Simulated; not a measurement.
# BN: random displacements

The task, for BN: see what random moves of the atoms cost.

Method: DFT PBE, scalar-relativistic, plane waves, PAW.

**Experimental background.**

Q: Is the gap direct or indirect, and at what energy does it appear?

A: In bulk crystals it is indirect. Photoluminescence at 8 K from crystals grown at high pressure and temperature shows phonon-assisted lines at 5.76, 5.79, 5.86 and 5.89 eV, which the authors take as proof of an indirect gap [3]. Reflectance of a bulk crystal at 10 K has a maximum at 6.1 eV, assigned to direct excitons [6]. A film laid down on sapphire by pulsed laser deposition absorbs most strongly near 214 nm at room temperature, and a Tauc plot was read as a direct gap of about 5.95 eV [8]. That reading is doubtful as a band gap, since the Tauc construction assumes band-to-band absorption without excitonic effects and the edge here is strongly excitonic. An exciton lies below the quasiparticle gap of its own kind, direct or indirect, by its binding energy, some tenths of an eV, and the phonon-assisted lines lie lower still by the energy of the emitted phonon.

Q: How wide are the valence bands?

A: Angle-resolved photoemission at 25 K, on a bulk-like flake exfoliated onto Nb-doped TiO₂, gives 6.8 eV for the π band and 19.4 eV for the π and σ bands together [5].

Q: What are the zone-centre phonon frequencies?

A: The high-frequency in-plane E₂g Raman mode lies at 1366.6 ± 0.2 cm⁻¹ as a mean over six bulk crystals [1], and at 1365.46 ± 0.04 cm⁻¹ in a floating-zone crystal of natural isotopic composition at 295 K [2]. The difference of 1.1 cm⁻¹ exceeds both stated errors and may come from spectrometer calibration. The interlayer shear mode of the same floating-zone crystal is at 51.78 ± 0.09 cm⁻¹ [2]. The infrared-active in-plane E₁u TO mode, fitted to room-temperature reflectance of three epitaxial films on sapphire between 8 and 60 nm thick, falls between 1367.15 and 1368.66 cm⁻¹ [7]; strain may contribute to this spread.

Q: How strongly do the layers bind?

A: Force microscopy on small mesas in ambient air at room temperature gives a cohesion energy of 0.326 ± 0.026 J/m² when the layers are pulled apart and 0.372 ± 0.015 J/m² when they are sheared [4]. The authors suggest that a little friction raises the shear result [4]. The first value is therefore the better one to set beside a calculated interlayer binding energy.

Q: What does pressure do?

A: Earlier work quoted in [3] found that the absorption edge moves down by 36 ± 1 meV/GPa up to 2.3 GPa. Other earlier measurements, also quoted there, show the high- and low-frequency E₂g modes rising by about 4 and 5 cm⁻¹/GPa between 0 and 11 GPa, and place the change to wurtzite BN near 13 GPa [3]. That pressure probably marks a kinetic onset on compression, so it is not a test of the enthalpy crossing between the two phases.

Sources

[1] "Raman Signature and Phonon Dispersion of Atomically Thin Boron Nitride" (2020, arXiv:2008.01656)
[2] "Growth of hexagonal BN crystals by traveling-solvent floating zone" (2024, arXiv:2412.17195)
[3] "Spontaneous emission of color centers at 4eV in hexagonal boron nitride under hydrostatic pressure" (2019, arXiv:1905.07985)
[4] "Direct measurements of interfacial adhesion in 2D materials and van der Waals heterostructures in ambient air" (2020, doi:10.1038/s41467-020-19411-7)
[5] "Electronic Structure of Exfoliated and Epitaxial Hexagonal Boron Nitride" (2018, arXiv:1807.11252)
[6] "Direct band-gap crossover in epitaxial monolayer boron nitride" (2019, doi:10.1038/s41467-019-10610-5)
[7] "Temperature induced giant shift of phonon energy in epitaxial boron nitride layers" (2022, arXiv:2204.12905)
[8] "Unidirectional domain growth of hexagonal boron nitride thin films" (2022, arXiv:2208.09469)

The runs below aren't set against these values.

**1. The system as given**

It takes space group P6_3/mmc (No. 194, hexagonal). Conventional cell: a = 2.504 Å, b = 2.504 Å, c = 6.661 Å, α = 90.00°, β = 90.00°, γ = 120.00°. B (site symmetry -6m2) is surrounded by 3 N at 1.45 Å. N (site symmetry -6m2) has 3 B at 1.45 Å in its first shell of neighbours.

Coordinates:

```cif
data_structure
_symmetry_space_group_name_H-M 'P 1'
_symmetry_Int_Tables_number 1
_cell_length_a 2.5040
_cell_length_b 2.5040
_cell_length_c 6.6612
_cell_angle_alpha 90.000
_cell_angle_beta 90.000
_cell_angle_gamma 120.000
_cell_volume 36.17
loop_
_atom_site_label
_atom_site_type_symbol
_atom_site_fract_x
_atom_site_fract_y
_atom_site_fract_z
_atom_site_occupancy
B1 B 0.33333 0.66667 0.25000 1
B2 B 0.66667 0.33333 0.75000 1
N1 N 0.33333 0.66667 0.75000 1
N2 N 0.66667 0.33333 0.25000 1
```

No relaxation comes first: the listed cell is the starting point.

**2. The reference cell**

The reference gives a free energy of -1084.8094 eV, pressure 3.32 GPa, largest force 0.000 eV/Å and gap on the mesh 4.29 eV. It was computed beforehand with the settings of the runs below.

**3. The scan: random displacements**

All atoms are moved at random with no net shift, in some cells together with a random strain.

**4. At rms move = 0.060 Å**

Contents of input.yaml:

```yaml
crystal:
  lattice:
    - [2.4493806732, 0.0398444117, 0.0123248208]
    - [-1.190184064, 2.1492459546, 0.0176678026]
    - [0.0327868884, 0.0732009776, 6.6093400022]
  atoms:
    - { symbol: B, position: [0.3305967878, 0.6890745149, 0.2595967288] }
    - { symbol: B, position: [0.6716967557, 0.3180690637, 0.7529167511] }
    - { symbol: "N", position: [0.3312114908, 0.6579630709, 0.7460929531] }
    - { symbol: "N", position: [0.6664949657, 0.3348933505, 0.2413935669] }
basis:
  ecutwfc: 420
kpoints:
  mp_grid: { grid: [12, 12, 4] }
hamiltonian:
  xc: pbe
scf:
  occupations: { method: gaussian, width: 0.05 }
output:
  forces: true
  stress: true
  eigenvalues: true
```

Run with:

```bash
dft run input.yaml --threads 2 --pin off --max-ram 5120MiB --backend cpu --events-out ev --progress --plain --runs-dir out
```

What it wrote, cut to the lines that bear on the results:

```text
Warning: RAYON_NUM_THREADS=2 ignored (pool sized by the plan → 2); use --threads N
[...]
Pseudopotentials: kind: paw
Pseudopotential: B, paw, valence charge 3, recommended cutoff 420 eV (normal), B.paw
Pseudopotential: N, paw, valence charge 5, recommended cutoff 420 eV (normal), N.paw
Functional definition: PBE
[...]
Crystal: 4 atoms, lattice volume = 35.102 Å³
Basis set: ecut = 420 eV, 673 PW (Γ), exchange–correlation on 36×36×90 points (8 copies of the dense FFT grid, shifted against one another)
Bands: 12, of which v1, the nominal top of the filled ones, is band 8 counted from 1 (7 counted from 0)
Symmetry: 1 space group operations
Space group: P1 (ITA 1), of the structure as read, at distance tolerance 3.3e-5 Å
k-points: 292 of 576 (time reversal used)
[...]
SCF iter   1: F=—  HF=-1084.543747 eV  |F-HF|=—  |Δ(HF+E_count)|=         —  Δρ=1.87e-3  dr2=4.94e-4  ethr=1.77e-3  ⟨swp⟩=6.7  Hψ=21655  notcnv=0
[...]
SCF iter   6: F=-1084.545317 eV  HF=-1084.545317 eV  |F-HF|=1.22e-9  |Δ(HF+E_count)|=   1.44e-7  Δρ=5.39e-6  dr2=7.72e-9  ethr=3.00e-10  ⟨swp⟩=2.3  Hψ=13922  notcnv=0
[...]
SCF converged after 6 iterations
Free energy (F): -1084.545317 eV
[...]
E sigma→0 (E₀):  -1084.545317 eV
Fermi energy:    6.987162 eV
[...]
--- Forces (eV/Å), atoms counted from 1 ---
  atom   1  B      0.78876917    -1.79289450    -1.53916518
  atom   2  B     -0.65817514     0.23853862    -0.48174848
  atom   3  N      0.65083401    -0.23198233     0.47762031
  atom   4  N     -0.78142128     1.78633742     1.54328053
[...]
--- Stress (GPa, compression-positive) ---
       20.661069      -8.531703       0.232666
       -8.531754      11.121195      -0.984479
        0.232657      -0.984509       1.982708
  P = ⅓ Tr σ = 11.2550 GPa (112.550 kbar)
--- Band table (eV; the first three rows and the last of 292) ---
  k-point 0: bands = ["-12.9814", "-12.6722", "-1.3961", "0.7878", "3.1389", "3.3251", "4.1529", "4.5923", "10.1119", "15.3577", "16.3458", "16.7135"]
[...]
```

Wall time 3.6 s (2 threads of AMD EPYC 7R43 (Zen 3), shared host); peak memory 0.48 GiB.

**5. Point rms move = 0.339 Å**

Contents of input.yaml:

```yaml
crystal:
  lattice:
    - [2.4236696851, -0.0057740119, -0.0244579324]
    - [-1.2168352835, 2.256056092, -0.2089881462]
    - [-0.0650637856, -0.6795284982, 6.4256820222]
  atoms:
    - { symbol: B, position: [0.4248970793, 0.6190015002, 0.2736684756] }
    - { symbol: B, position: [0.8043215525, 0.4915242574, 0.719417148] }
    - { symbol: "N", position: [0.2470195481, 0.6727390777, 0.7505484063] }
    - { symbol: "N", position: [0.5237618202, 0.2167351646, 0.25636597] }
basis:
  ecutwfc: 420
kpoints:
  mp_grid: { grid: [12, 12, 4] }
hamiltonian:
  xc: pbe
scf:
  occupations: { method: gaussian, width: 0.05 }
output:
  forces: true
  stress: true
  eigenvalues: true
```

Run with:

```bash
dft run input.yaml --threads 2 --pin off --max-ram 5120MiB --backend cpu --events-out ev --progress --plain --runs-dir out
```

What it wrote, cut to the lines that bear on the results:

```text
[...]
SCF converged after 7 iterations
Free energy (F): -1070.293342 eV
[...]
E sigma→0 (E₀):  -1070.293342 eV
Fermi energy:    7.493522 eV
[...]
--- Forces (eV/Å), atoms counted from 1 ---
  atom   1  B    -12.11200068    10.80919882    -1.13226244
  atom   2  B    -61.54733448   -25.57039824    -6.56179062
  atom   3  N     61.57258505    25.58863725     6.70612343
  atom   4  N     12.08697350   -10.82684940     0.98822763
[...]
--- Stress (GPa, compression-positive) ---
      267.915106      77.027434      40.037858
       77.027309      87.323942      20.582382
       40.037962      20.582273       8.192735
  P = ⅓ Tr σ = 121.1439 GPa (1211.439 kbar)
--- Band table (eV; the first three rows and the last of 292) ---
  k-point 0: bands = ["-12.9064", "-12.1345", "-1.9413", "-0.9798", "0.5693", "0.6628", "5.2114", "6.6920", "10.0377", "13.9962", "14.7159", "15.6426"]
[...]
```

It took 4.2 s on 2 threads of AMD EPYC 7R43 (Zen 3), shared host; peak memory 0.46 GiB.

**6. rms move = 0.076 Å**

Contents of input.yaml:

```yaml
crystal:
  lattice:
    - [2.6049292123, 0.1207343359, 0.0085492894]
    - [-1.1979056042, 2.304252007, -0.2126509154]
    - [0.022743097, -0.6400843623, 6.7959307255]
  atoms:
    - { symbol: B, position: [0.3265099728, 0.6422124466, 0.2664028338] }
    - { symbol: B, position: [0.6669387679, 0.3296714833, 0.7468251309] }
    - { symbol: "N", position: [0.334722378, 0.6911822015, 0.7416265865] }
    - { symbol: "N", position: [0.6718288813, 0.3369338686, 0.2451454488] }
basis:
  ecutwfc: 420
kpoints:
  mp_grid: { grid: [12, 12, 4] }
hamiltonian:
  xc: pbe
scf:
  occupations: { method: gaussian, width: 0.05 }
output:
  forces: true
  stress: true
  eigenvalues: true
```

Run with:

```bash
dft run input.yaml --threads 2 --pin off --max-ram 5120MiB --backend cpu --events-out ev --progress --plain --runs-dir out
```

What it wrote, cut to the lines that bear on the results:

```text
Warning: RAYON_NUM_THREADS=2 ignored (pool sized by the plan → 2); use --threads N
[...]
[... 4 set-up lines as earlier in the session ...]
[...]
Crystal: 4 atoms, lattice volume = 41.426 Å³
Basis set: ecut = 420 eV, 817 PW (Γ), exchange–correlation on 36×36×96 points (8 copies of the dense FFT grid, shifted against one another)
Bands: 12, of which v1, the nominal top of the filled ones, is band 8 counted from 1 (7 counted from 0)
[... 1 set-up line as earlier in the session ...]
Space group: P1 (ITA 1), of the structure as read, at distance tolerance 3.5e-5 Å
k-points: 292 of 576 (time reversal used)
[...]
SCF iter   1: F=—  HF=-1083.349274 eV  |F-HF|=—  |Δ(HF+E_count)|=         —  Δρ=2.43e-3  dr2=1.46e-3  ethr=1.77e-3  ⟨swp⟩=6.3  Hψ=20674  notcnv=0
[...]
SCF iter   6: F=-1083.350833 eV  HF=-1083.350833 eV  |F-HF|=1.48e-8  |Δ(HF+E_count)|=   9.28e-8  Δρ=6.88e-6  dr2=9.77e-9  ethr=6.25e-10  ⟨swp⟩=5.6  Hψ=16554  notcnv=0
[...]
SCF converged after 6 iterations
Free energy (F): -1083.350833 eV
[...]
E sigma→0 (E₀):  -1083.350833 eV
Fermi energy:    5.407014 eV
[...]
--- Forces (eV/Å), atoms counted from 1 ---
  atom   1  B     -0.80332941     1.57110491    -1.89495927
  atom   2  B     -0.82207588     1.55869398    -0.49261110
  atom   3  N      0.80329995    -1.56529309     0.52220560
  atom   4  N      0.82212931    -1.56453047     1.86537854
[...]
--- Stress (GPa, compression-positive) ---
      -31.993599     -22.591408       1.108324
      -22.591414     -55.298643       6.696313
        1.108328       6.696331       0.747869
  P = ⅓ Tr σ = -28.8481 GPa (-288.481 kbar)
--- Band table (eV; the first three rows and the last of 292) ---
  k-point 0: bands = ["-13.1526", "-12.8443", "-1.7579", "0.4097", "1.2834", "1.3948", "2.8562", "3.1255", "8.1840", "11.1781", "12.1378", "12.7997"]
[...]
```

Wall time 4.2 s (2 threads of AMD EPYC 7R43 (Zen 3), shared host); peak memory 0.49 GiB.

**7. Point rms move = 0.053 Å**

Contents of input.yaml:

```yaml
crystal:
  lattice:
    - [2.5039917043, 0.0, 0.0]
    - [-1.2519958522, 2.1685204268, 0.0]
    - [0.0, 0.0, 6.6612]
  atoms:
    - { symbol: B, position: [0.3310438594, 0.6876312977, 0.2452056589] }
    - { symbol: B, position: [0.6607415719, 0.3091517806, 0.7539631915] }
    - { symbol: "N", position: [0.3498278285, 0.6681673985, 0.7540853534] }
    - { symbol: "N", position: [0.6583867403, 0.3350495231, 0.2467457962] }
basis:
  ecutwfc: 420
kpoints:
  mp_grid: { grid: [12, 12, 4] }
hamiltonian:
  xc: pbe
scf:
  occupations: { method: gaussian, width: 0.05 }
output:
  forces: true
  stress: true
  eigenvalues: true
```

Run with:

```bash
dft run input.yaml --threads 2 --pin off --max-ram 5120MiB --backend cpu --events-out ev --progress --plain --runs-dir out
```

What it wrote, cut to the lines that bear on the results:

```text
[...]
SCF converged after 6 iterations
Free energy (F): -1084.690453 eV
[...]
E sigma→0 (E₀):  -1084.690453 eV
Fermi energy:    6.723111 eV
[...]
--- Forces (eV/Å), atoms counted from 1 ---
  atom   1  B      0.33067197    -1.83960358     0.14591158
  atom   2  B      0.82352249     2.47892017    -0.01025021
  atom   3  N     -0.82821316    -2.47734870    -0.02448247
  atom   4  N     -0.32598866     1.83802822    -0.11118161
[...]
--- Stress (GPa, compression-positive) ---
       -0.645255      -0.748031      -0.007425
       -0.748007      11.013969       0.072122
       -0.007425       0.072122       2.865803
  P = ⅓ Tr σ = 4.4115 GPa (44.115 kbar)
--- Band table (eV; the first three rows and the last of 292) ---
  k-point 0: bands = ["-13.0855", "-12.7963", "-1.4971", "0.5984", "2.7026", "2.9113", "3.8890", "4.0969", "9.9533", "14.9931", "15.4009", "15.6932"]
[...]
```

Wall time 3.6 s (2 threads of AMD EPYC 7R43 (Zen 3), shared host); peak memory 0.47 GiB.

**8. rms move = 0.214 Å**

Contents of input.yaml:

```yaml
crystal:
  lattice:
    - [2.4754727546, -0.0296180384, -0.0899966]
    - [-1.263386351, 2.1517875841, 0.107309914]
    - [-0.2394118761, 0.1914070617, 6.593667952]
  atoms:
    - { symbol: B, position: [0.2392731122, 0.6339125333, 0.2409278629] }
    - { symbol: B, position: [0.7006782387, 0.4185246143, 0.7739877681] }
    - { symbol: "N", position: [0.3629092644, 0.6952978757, 0.7358580866] }
    - { symbol: "N", position: [0.6971393848, 0.2522649768, 0.2492262824] }
basis:
  ecutwfc: 420
kpoints:
  mp_grid: { grid: [12, 12, 4] }
hamiltonian:
  xc: pbe
scf:
  occupations: { method: gaussian, width: 0.05 }
output:
  forces: true
  stress: true
  eigenvalues: true
```

Run with:

```bash
dft run input.yaml --threads 2 --pin off --max-ram 5120MiB --backend cpu --events-out ev --progress --plain --runs-dir out
```

What it wrote, cut to the lines that bear on the results:

```text
Warning: RAYON_NUM_THREADS=2 ignored (pool sized by the plan → 2); use --threads N
[...]
[... 4 set-up lines as earlier in the session ...]
[...]
Crystal: 4 atoms, lattice volume = 34.801 Å³
Basis set: ecut = 420 eV, 665 PW (Γ), exchange–correlation on 36×36×90 points (8 copies of the dense FFT grid, shifted against one another)
Bands: 12, of which v1, the nominal top of the filled ones, is band 8 counted from 1 (7 counted from 0)
[... 2 set-up lines as earlier in the session ...]
k-points: 292 of 576 (time reversal used)
[...]
SCF iter   1: F=—  HF=-1081.337920 eV  |F-HF|=—  |Δ(HF+E_count)|=         —  Δρ=7.33e-3  dr2=9.75e-3  ethr=1.77e-3  ⟨swp⟩=6.4  Hψ=22141  notcnv=0
[...]
SCF iter   7: F=-1081.339273 eV  HF=-1081.339273 eV  |F-HF|=1.74e-8  |Δ(HF+E_count)|=   1.59e-7  Δρ=9.84e-6  dr2=1.55e-8  ethr=6.25e-10  ⟨swp⟩=5.3  Hψ=16485  notcnv=0
[...]
SCF converged after 7 iterations
Free energy (F): -1081.339273 eV
[...]
E sigma→0 (E₀):  -1081.339273 eV
Fermi energy:    7.634362 eV
[...]
--- Forces (eV/Å), atoms counted from 1 ---
  atom   1  B     12.18925747     5.93581489     0.00186118
  atom   2  B      3.84344659    -4.45198947    -3.19416261
  atom   3  N     -3.85055176     4.44531665     3.18292924
  atom   4  N    -12.18215459    -5.92908717     0.00931887
[...]
--- Stress (GPa, compression-positive) ---
       64.731616      32.129328       0.160983
       32.129560      55.586079      -6.378688
        0.161000      -6.378680      -0.959063
  P = ⅓ Tr σ = 39.7862 GPa (397.862 kbar)
--- Band table (eV; the first three rows and the last of 292) ---
  k-point 0: bands = ["-12.9653", "-12.6030", "-1.5879", "-0.3339", "0.7196", "2.5063", "6.0085", "6.7702", "9.5755", "13.6564", "14.9237", "15.8852"]
[...]
```

Run time: 4.3 s. Hardware: 2 threads of AMD EPYC 7R43 (Zen 3), shared host; peak memory 0.47 GiB.

**9. Point rms move = 0.172 Å**

Contents of input.yaml:

```yaml
crystal:
  lattice:
    - [2.6148554501, -0.0503045861, 0.0139097584]
    - [-1.3509927746, 2.248493254, -0.010281126]
    - [0.0370031908, -0.0102174713, 6.7288176471]
  atoms:
    - { symbol: B, position: [0.2822807989, 0.7107382427, 0.2491645241] }
    - { symbol: B, position: [0.7104914612, 0.3727106347, 0.7555071849] }
    - { symbol: "N", position: [0.345455545, 0.6832254185, 0.7442262241] }
    - { symbol: "N", position: [0.661772195, 0.2333257041, 0.251102067] }
basis:
  ecutwfc: 420
kpoints:
  mp_grid: { grid: [12, 12, 4] }
hamiltonian:
  xc: pbe
scf:
  occupations: { method: gaussian, width: 0.05 }
output:
  forces: true
  stress: true
  eigenvalues: true
```

Run with:

```bash
dft run input.yaml --threads 2 --pin off --max-ram 5120MiB --backend cpu --events-out ev --progress --plain --runs-dir out
```

What it wrote, cut to the lines that bear on the results:

```text
[...]
SCF converged after 7 iterations
Free energy (F): -1082.108915 eV
[...]
E sigma→0 (E₀):  -1082.108915 eV
Fermi energy:    6.374296 eV
[...]
--- Forces (eV/Å), atoms counted from 1 ---
  atom   1  B     -1.37014477   -12.55157218     0.09324228
  atom   2  B     -2.09626505    -1.64516320    -1.01733835
  atom   3  N      2.08675324     1.61316964     1.02618790
  atom   4  N      1.37965055    12.58358204    -0.10211527
[...]
--- Stress (GPa, compression-positive) ---
       -7.221987      15.639817      -0.660998
       15.639945      32.878526       0.234143
       -0.660998       0.234145       1.998509
  P = ⅓ Tr σ = 9.2183 GPa (92.183 kbar)
--- Band table (eV; the first three rows and the last of 292) ---
  k-point 0: bands = ["-13.2857", "-13.0082", "-1.8749", "-1.5692", "0.1136", "1.7911", "3.2195", "5.1497", "8.8739", "12.0999", "13.3623", "13.8306"]
[...]
```

Wall time 4.5 s (2 threads of AMD EPYC 7R43 (Zen 3), shared host); peak memory 0.48 GiB.

**10. At rms move = 0.152 Å**

Contents of input.yaml:

```yaml
crystal:
  lattice:
    - [2.5039917043, 0.0, 0.0]
    - [-1.2519958522, 2.1685204268, 0.0]
    - [0.0, 0.0, 6.6612]
  atoms:
    - { symbol: B, position: [0.3581489137, 0.6808985149, 0.2456187183] }
    - { symbol: B, position: [0.6757494616, 0.3554586551, 0.7217420125] }
    - { symbol: "N", position: [0.3208460529, 0.6402222565, 0.7819470212] }
    - { symbol: "N", position: [0.6452555718, 0.3234205735, 0.250692248] }
basis:
  ecutwfc: 420
kpoints:
  mp_grid: { grid: [12, 12, 4] }
hamiltonian:
  xc: pbe
scf:
  occupations: { method: gaussian, width: 0.05 }
output:
  forces: true
  stress: true
  eigenvalues: true
```

Run with:

```bash
dft run input.yaml --threads 2 --pin off --max-ram 5120MiB --backend cpu --events-out ev --progress --plain --runs-dir out
```

What it wrote, cut to the lines that bear on the results:

```text
Warning: RAYON_NUM_THREADS=2 ignored (pool sized by the plan → 2); use --threads N
[...]
[... 4 set-up lines as earlier in the session ...]
[...]
Crystal: 4 atoms, lattice volume = 36.170 Å³
Basis set: ecut = 420 eV, 713 PW (Γ), exchange–correlation on 36×36×90 points (8 copies of the dense FFT grid, shifted against one another)
Bands: 12, of which v1, the nominal top of the filled ones, is band 8 counted from 1 (7 counted from 0)
[... 2 set-up lines as earlier in the session ...]
k-points: 292 of 576 (time reversal used)
[...]
SCF iter   1: F=—  HF=-1083.390070 eV  |F-HF|=—  |Δ(HF+E_count)|=         —  Δρ=5.66e-3  dr2=1.57e-2  ethr=1.77e-3  ⟨swp⟩=6.8  Hψ=21631  notcnv=0
[...]
SCF iter   7: F=-1083.388498 eV  HF=-1083.388498 eV  |F-HF|=1.19e-10  |Δ(HF+E_count)|=   2.25e-8  Δρ=2.07e-6  dr2=1.05e-9  ethr=6.25e-10  ⟨swp⟩=5.2  Hψ=16262  notcnv=0
[...]
SCF converged after 7 iterations
Free energy (F): -1083.388498 eV
[...]
E sigma→0 (E₀):  -1083.388498 eV
Fermi energy:    6.911433 eV
[...]
--- Forces (eV/Å), atoms counted from 1 ---
  atom   1  B     -2.98185986    -1.88785241     0.10101079
  atom   2  B      0.25996491    -2.58288365     5.20536270
  atom   3  N     -0.26460721     2.58231322    -5.26252038
  atom   4  N      2.98650000     1.88841890    -0.04387595
[...]
--- Stress (GPa, compression-positive) ---
        5.712184      -4.599259      -0.060202
       -4.599171       7.469586       4.785331
       -0.060205       4.785344      -8.148496
  P = ⅓ Tr σ = 1.6778 GPa (16.778 kbar)
--- Band table (eV; the first three rows and the last of 292) ---
  k-point 0: bands = ["-13.0776", "-12.4251", "-1.5419", "0.8307", "2.1401", "3.5845", "4.4731", "5.6311", "8.4380", "14.4545", "14.8856", "15.2230"]
[...]
```

It took 3.9 s on 2 threads of AMD EPYC 7R43 (Zen 3), shared host; peak memory 0.48 GiB.

**11. Results of the scan**

All points in order; energies are free energies above the reference cell:

```tsv
rms move (Å)	ΔE (meV/atom)	largest force (eV/Å)	shortest distance (Å)	pressure (GPa)	gap on the mesh (eV)
0.000	0.0	0.00	1.45	3.3	4.29
0.053	29.7	2.61	1.39	4.4	3.98
0.060	66.0	2.49	1.41	11.3	3.91
0.076	364.6	2.59	1.42	-28.8	3.27
0.152	355.2	5.87	1.40	1.7	2.55
0.172	675.1	12.66	1.19	9.2	2.45
0.214	867.5	13.56	1.18	39.8	1.72
0.339	3629.0	67.01	0.95	121.1	1.60
```

**12. Results**

| quantity | value |
| --- | --- |
| costliest cell | 3629.0 meV/atom at an rms move of 0.339 Å |

The cost runs from 29.7 to 3629.0 meV/atom. Energy over the square of the rms move lies between 10.7 and 62.5 eV/Å² per atom; a harmonic solid under isotropic random moves would keep it roughly constant, while strain and close contacts change it. The gap on the mesh stays between 1.60 and 4.29 eV. Where forces pass 15 eV/Å atoms stand far too close, the PAW spheres overlap strongly and those numbers are rough.
